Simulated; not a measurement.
# CdPt: the effect of functional

Crystal: CdPt.

```
CELL_PARAMETERS angstrom
2.98546 0.00000 0.00000
0.00000 2.98546 0.00000
0.00000 0.00000 3.84605
ATOMIC_POSITIONS crystal
Pt 0.50000 0.50000 0.50000
Cd 0.00000 0.00000 0.00000
```

The cell comes from a database or a generator and needn't be the stable form of this composition.

Alike in all runs:

```yaml
Program: an electronic-structure code
Task: band structure
Potentials_or_basis: built-in PAW
k_mesh: 5 × 5 × 4
Occupations: fermi-dirac, width 0.05 eV
Spin: no spin polarisation
```

| functional | cutoff | pressure (GPa) |
| --- | --- | --- |
| LDA | 420 eV (not typed: the program's choice for these potentials) | -9.2 |
| PBEsol | 420 eV (not typed: the program's choice for these potentials) | ? |
| r2SCAN | 500 eV (not typed: the program's choice for these potentials) | -1.2 |

Q: What does the run with functional PBEsol give?

A: Pressure -4.6 GPa.

Caveats: all runs use coarse meshes; the PAW data sets come from PBE, with cores solved anew for the run's functional, which leaves a small shift of forces and pressure.

Wall-clock times with 2 atoms in the input: PBEsol band structure, 2 s; LDA band structure, 2.7 s; r2SCAN band structure, 4.3 s. They ran on 2 threads of Arm Neoverse V1. Each time covers all that its run computed. The hosts were shared with other jobs. The program was a development build.
